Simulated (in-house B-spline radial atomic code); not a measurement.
**Mo⁶⁺: highest level by several methods**

Aim: see how far minus the highest orbital energy of Mo⁶⁺ stands from its tabulated ionisation energy, method by method.

Method: scalar-relativistic (X2C), several functionals, spin-polarised; spherical all-electron atom at the radial basis limit. Code: in-house B-spline radial atomic code version 1.

## (1) What is computed

* element: molybdenum (Z = 42)
* charge: +6
* electrons: 36
* configuration: [Ar] 3d10 4s2 4p6
* nucleus: Fermi, rms radius 4.409 fm

The outer shells:

[Ar] 3d10 4s2 4p6
```
[Ar] core
3d [↑↓][↑↓][↑↓][↑↓][↑↓]
4s [↑↓]
4p [↑↓][↑↓][↑↓]
```

Where spins are not typed, each open shell is filled with up spins first.

## (2) PBE

The run's settings:

```ini
Z = 42
electrons = 36.0
configuration = [Ar] 3d10 4s2 4p6
hamiltonian = x2c
method = pbe,pbe
spin_polarised = True
nucleus = fermi
rms_radius = 4.4091
mass_number = 98
atomic_mass = 97.905403609
speed_of_light = 137.035999084
```

Results of the run (chosen fields of its result record, rounded):

```text
{
  "status": "converged",
  "scf [iteration, energy, orbital gradient]": [
    [1, -4035.11266793, 0.453],
    [2, -4038.6723888, 0.309],
    [3, -4040.0591288, 0.0543],
    [4, -4040.12067486, 0.0162],
    [5, -4040.12376251, 0.00585],
    [6, -4040.12454548, 0.001],
    [7, -4040.12455371, 4.31e-05],
    [8, -4040.12455374, 8.14e-07],
    [9, -4040.12455374, 4.58e-08]
  ],
  "energy [hartree]": {"total": -4040.12455374, "kinetic": 4189.81594596, "nuclear": -9649.0368312, "coulomb": 1540.70267116, "xc": -121.606339658},
  "orbitals [hartree, bohr; up spins, the down spins are equal]": [
    ["name", "occ", "eps", "<r>", "<r^2>", "<1/r>", "r_max"],
    ["1s up", 1.0, -730.53838, 0.034672, 0.0016332, 44.982, 0.022287],
    ["2s up", 1.0, -105.94359, 0.15331, 0.027771, 10.065, 0.12954],
    ["2p up", 3.0, -95.07281, 0.13375, 0.021874, 9.5609, 0.10335],
    ["3s up", 1.0, -20.637631, 0.42833, 0.2103, 3.4214, 0.3836],
    ["3p up", 3.0, -17.071513, 0.42988, 0.21513, 3.2153, 0.377],
    ["3d up", 5.0, -11.26629, 0.41409, 0.20607, 2.9751, 0.32212],
    ["4s up", 1.0, -5.3141022, 1.0647, 1.2767, 1.291, 0.97436],
    ["4p up", 3.0, -4.304669, 1.1533, 1.5073, 1.1665, 1.0421]
  ],
  "sum_r [bohr^k]": {"-1": 232.9256, "1": 17.8046, "2": 15.55918},
  "radius_at_0.001 [bohr]": 2.579,
  "radius_enclosing [bohr]": {"0.5": 0.3637, "0.9": 1.14, "0.99": 1.845},
  "slater [hartree]": {
    "F0(4s up,4s up)": 0.8435,
    "F0(4s up,4s down)": 0.8435,
    "F0(4s up,4p up)": 0.80902,
    "G1(4s up,4p up)": 0.55266,
    "F0(4s up,4p down)": 0.80902,
    "F0(4s down,4s down)": 0.8435,
    "F0(4s down,4p up)": 0.80902,
    "F0(4s down,4p down)": 0.80902,
    "G1(4s down,4p down)": 0.55266,
    "F0(4p up,4p up)": 0.77909,
    "F2(4p up,4p up)": 0.41367,
    "F0(4p up,4p down)": 0.77909,
    "F2(4p up,4p down)": 0.41367,
    "F0(4p down,4p down)": 0.77909,
    "F2(4p down,4p down)": 0.41367
  }
}
```

Run time: 0.12 s. Hardware: 1 thread, shared host.

radius_at_0.001 is where the density falls to 0.001 electrons per bohr³.

Radial density 4πr²n(r) and outer radial functions P(r) = rR(r):

| r (bohr) | 4πr²n | 4s down | 4p down |
| --- | --- | --- | --- |
| 0.00269 | 5.762 | 0.0958 | 0.0033 |
| 0.00396 | 10.33 | 0.1278 | 0.0066 |
| 0.00581 | 17.62 | 0.1656 | 0.0129 |
| 0.00854 | 28.14 | 0.2061 | 0.0251 |
| 0.0125 | 40.53 | 0.2390 | 0.0475 |
| 0.0184 | 50.87 | 0.2460 | 0.0877 |
| 0.0271 | 52.87 | 0.1958 | 0.1533 |
| 0.0398 | 46.78 | 0.0586 | 0.2446 |
| 0.0585 | 46.48 | -0.1626 | 0.3390 |
| 0.0860 | 60.52 | -0.3693 | 0.3649 |
| 0.126 | 63.26 | -0.3510 | 0.2124 |
| 0.186 | 43.81 | 0.0492 | -0.1672 |
| 0.273 | 45.10 | 0.5482 | -0.5346 |
| 0.401 | 46.37 | 0.4776 | -0.4370 |
| 0.589 | 20.38 | -0.3552 | 0.2653 |
| 0.866 | 10.85 | -1.0882 | 0.9721 |
| 1.27 | 7.436 | -0.9260 | 0.9671 |
| 1.87 | 1.338 | -0.3287 | 0.4322 |
| 2.75 | 0.04006 | -0.0425 | 0.0779 |
| 4.04 | 9.874e-05 | -0.0014 | 0.0040 |

On the record's full grid the radial density has clear maxima near r = 0.022, 0.10, 0.33 bohr.

X-ray form factor of the spherical density:

| sinθ/λ (1/Å) | f (electrons) |
| --- | --- |
| 0 | 36.000 |
| 0.1 | 34.895 |
| 0.2 | 32.029 |
| 0.3 | 28.402 |
| 0.4 | 24.914 |
| 0.6 | 19.631 |
| 0.8 | 15.948 |
| 1 | 12.915 |
| 1.4 | 8.548 |
| 1.8 | 6.407 |
| 2.5 | 4.839 |
| 4 | 2.596 |
| 6 | 1.386 |

## (3) exchange-only LDA

Changes to the settings of step 2:

```diff
@@ -4,3 +4,3 @@
 hamiltonian = x2c
-method = pbe,pbe
+method = lda,
 spin_polarised = True
```

From the record:

```text
{
  "status": "converged",
  "scf [iteration, energy, orbital gradient]": [
    [1, -4027.25651253, 0.473],
    [2, -4030.65815512, 0.317],
    [3, -4032.10030224, 0.0523],
    [4, -4032.16152617, 0.0162],
    [5, -4032.16467704, 0.00548],
    [6, -4032.16542912, 0.00108],
    [7, -4032.16543875, 3.13e-05],
    [8, -4032.16543876, 8.24e-07],
    [9, -4032.16543876, 1.44e-08]
  ],
  "energy [hartree]": {"total": -4032.16543876, "kinetic": 4182.73733424, "nuclear": -9640.84225501, "coulomb": 1539.48330807, "xc": -113.543826052},
  "orbitals [hartree, bohr; up spins, the down spins are equal]": [
    ["name", "occ", "eps", "<r>"],
    ["1s up", 1.0, -729.36539, 0.034713],
    ["2s up", 1.0, -105.72365, 0.15351],
    ["2p up", 3.0, -94.94127, 0.13383],
    ["3s up", 1.0, -20.508409, 0.42928],
    ["3p up", 3.0, -16.97167, 0.43058],
    ["3d up", 5.0, -11.191951, 0.41449],
    ["4s up", 1.0, -5.2456468, 1.0656],
    ["4p up", 3.0, -4.241122, 1.1551]
  ],
  "sum_r [bohr^k]": {"-1": 232.7195, "1": 17.82816, "2": 15.61451}
}
```

Wall time 0.11 s (1 thread, shared host).

## (4) PW91

Changes to the settings of step 3:

```diff
@@ -4,3 +4,3 @@
 hamiltonian = x2c
-method = lda,
+method = pw91,pw91
 spin_polarised = True
```

From the record:

```text
{
  "status": "converged",
  "scf [iteration, energy, orbital gradient]": [
    [1, -4035.78052422, 0.456],
    [2, -4039.34383051, 0.312],
    [3, -4040.75085379, 0.0534],
    [4, -4040.81271479, 0.0157],
    [5, -4040.81579594, 0.00584],
    [6, -4040.81657989, 0.00102],
    [7, -4040.81658837, 4.1e-05],
    [8, -4040.8165884, 1.21e-06],
    [9, -4040.8165884, 1.42e-08]
  ],
  "energy [hartree]": {"total": -4040.8165884, "kinetic": 4190.48916305, "nuclear": -9649.90403067, "coulomb": 1540.90779023, "xc": -122.309511006},
  "orbitals [hartree, bohr; up spins, the down spins are equal]": [
    ["name", "occ", "eps", "<r>"],
    ["1s up", 1.0, -730.64995, 0.034672],
    ["2s up", 1.0, -105.96396, 0.15331],
    ["2p up", 3.0, -95.102708, 0.13373],
    ["3s up", 1.0, -20.640563, 0.42839],
    ["3p up", 3.0, -17.07756, 0.4299],
    ["3d up", 5.0, -11.273632, 0.41408],
    ["4s up", 1.0, -5.3178074, 1.0643],
    ["4p up", 3.0, -4.3082215, 1.153]
  ],
  "sum_r [bohr^k]": {"-1": 232.9464, "1": 17.80205, "2": 15.55587}
}
```

It took 0.11 s on 1 thread, shared host.

## (5) M06-2X

Changes to the settings of step 4:

```diff
@@ -4,3 +4,3 @@
 hamiltonian = x2c
-method = pw91,pw91
+method = m062x
 spin_polarised = True
```

From the record:

```text
{
  "status": "converged",
  "warnings": ["states collapsed into the nucleus by a negative tau potential were left out of the aufbau"],
  "scf [iteration, energy, orbital gradient]": [
    [1, -4040.85552704, 0.141],
    [2, -4040.87043246, 0.00688],
    [3, -4040.87067609, 0.00214],
    [4, -4040.87069277, 0.00104],
    [5, -4040.87069527, 0.00014],
    [6, -4040.87069544, 6.42e-05],
    [7, -4040.87069548, 2.62e-06],
    [8, -4040.87069547, 3.36e-06],
    [9, -4040.87069548, 1.24e-06],
    [10, -4040.87069548, 1.53e-06],
    [11, -4040.87069548, 1.96e-06],
    [12, -4040.87069548, 1.72e-06],
    [13, -4040.87069548, 8.36e-07],
    [14, -4040.87069548, 7.16e-07],
    [15, -4040.87069548, 3.2e-07]
  ],
  "energy [hartree]": {"total": -4040.87069548, "kinetic": 4190.46819739, "nuclear": -9650.53717033, "coulomb": 1541.60263976, "exact_exchange": -64.8562267168, "xc": -57.5481355869},
  "orbitals [hartree, bohr; up spins, the down spins are equal]": [
    ["name", "occ", "eps", "<r>"],
    ["1s up", 1.0, -736.2403, 0.03469],
    ["2s up", 1.0, -107.96891, 0.15349],
    ["2p up", 3.0, -96.964938, 0.13378],
    ["3s up", 1.0, -21.473794, 0.42828],
    ["3p up", 3.0, -17.843653, 0.42881],
    ["3d up", 5.0, -11.84465, 0.41272],
    ["4s up", 1.0, -5.5914566, 1.0683],
    ["4p up", 3.0, -4.4880719, 1.1553]
  ],
  "sum_r [bohr^k]": {"-1": 232.9597, "1": 17.80399, "2": 15.5741}
}
```

Run time: 0.48 s. Hardware: 1 thread, shared host.

Meta-GGA runs start from a PBE run whose iterations are not counted.

## (6) Hartree-Fock

Changes to the settings of step 5:

```diff
@@ -4,3 +4,3 @@
 hamiltonian = x2c
-method = m062x
+method = hf
 spin_polarised = True
```

From the record:

```text
{
  "status": "converged",
  "scf [iteration, energy, orbital gradient]": [
    [1, -4033.58101782, 0.491],
    [2, -4038.08666186, 0.221],
    [3, -4038.56117415, 0.0631],
    [4, -4038.60505253, 0.0173],
    [5, -4038.60894043, 0.00834],
    [6, -4038.60963537, 0.000288],
    [7, -4038.60963654, 2.4e-05],
    [8, -4038.60963655, 1.27e-06],
    [9, -4038.60963655, 4.12e-08]
  ],
  "energy [hartree]": {"total": -4038.60963655, "kinetic": 4189.56467021, "nuclear": -9648.70720299, "coulomb": 1540.67347795, "exact_exchange": -120.140581715},
  "orbitals [hartree, bohr; up spins, the down spins are equal]": [
    ["name", "occ", "eps", "<r>"],
    ["1s up", 1.0, -742.11744, 0.03466],
    ["2s up", 1.0, -110.36063, 0.15297],
    ["2p up", 3.0, -98.789042, 0.13376],
    ["3s up", 1.0, -22.607953, 0.42551],
    ["3p up", 3.0, -18.70425, 0.42737],
    ["3d up", 5.0, -12.336997, 0.41321],
    ["4s up", 1.0, -5.8782598, 1.0705],
    ["4p up", 3.0, -4.6364081, 1.1593]
  ],
  "sum_r [bohr^k]": {"-1": 232.9146, "1": 17.8219, "2": 15.6148}
}
```

Run time: 0.18 s. Hardware: 1 thread, shared host.

## (7) Results

| method | rung | total energy (hartree) | −ε highest (eV) | −ε less tabulated (eV) |
| --- | --- | --- | --- | --- |
| exchange-only LDA | LDA | -4032.1654 | 115.41 (4p up) | -10.23 |
| PBE | GGA | -4040.1246 | 117.14 (4p up) | -8.50 |
| PW91 | GGA | -4040.8166 | 117.23 (4p up) | -8.41 |
| M06-2X | global hybrid | -4040.8707 | 122.13 (4p up) | -3.51 |
| Hartree-Fock | Hartree-Fock | -4038.6096 | 126.16 (4p up) | +0.53 |

What this shows: Against the tabulated ionisation energy, 125.638 ± 0.025 eV (semi-empirical; NIST Atomic Spectra Database), the best here is Hartree-Fock (+0.53 eV) and the worst exchange-only LDA (-10.23 eV, or 8.1 %). Mean absolute error by rung: LDA 10.23 eV, GGA 8.45 eV, global hybrid 3.51 eV, Hartree-Fock 0.53 eV. PBE is off by -8.50 eV. Spin-orbit coupling is left out. Every semilocal functional puts the level too high: its potential dies off too fast far from the nucleus, because each electron partly repels itself. A difference of total energies usually does far better than −ε.

Members of this set that are not shown: 1 did not converge.

What each method cost (CPU seconds, one thread, shared host; runs marked * also made radial tables):

| method | CPU time | miss (eV) |
| --- | --- | --- |
| exchange-only LDA* | 0.11 s | -10.23 |
| PW91 | 0.11 s | -8.41 |
| PBE* | 0.12 s | -8.50 |
| Hartree-Fock | 0.18 s | +0.53 |
| M06-2X | 0.48 s | -3.51 |
